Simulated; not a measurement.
CuO (Tenorite): equation of state with PBE

The system is CuO (Tenorite).

```
Cu O
1.0
     2.34465   -1.71340    0.00000
     2.34465    1.71340    0.00000
    -0.86055    0.00000    5.05944
Cu O
2 2
Direct
  0.49680 0.00320 0.50000
  0.00320 0.49680 0.00000
  0.40560 0.57140 0.75370
  0.57140 0.40560 0.25370
```

| Quantity | Value |
| --- | --- |
| Program | unnamed code |
| Task | equation of state |
| Functional | PBE |
| Potentials or basis | built-in PAW |
| Cutoff | 420 eV |
| Density cutoff | 1680 eV |
| k mesh | 10 × 10 × 5 |
| Occupations | fermi-dirac, width 0.05 eV |
| Spin | no spin polarisation |

```json
{"Equilibrium volume": "10.50 Å³/atom", "Bulk modulus at fixed shape and positions": "160 GPa", "Pressure derivative of the bulk modulus": "4.7"}
```

Energy against volume, from the lowest point:
```csv
volume (Å³/atom),energy (meV/atom)
9.553,51.24
9.756,30.29
9.959,15.31
10.163,5.61
10.366,0.68
10.569,0.00
10.772,3.11
```

All runs of the series together: 110 s on 2 threads of AMD EPYC (Zen 3), with other jobs on the host.

Caveat: the cell was scaled at fixed shape and fractional positions, which overstates the stiffness of a crystal with free parameters, most of all of layers and chains; the run has no spin polarisation.
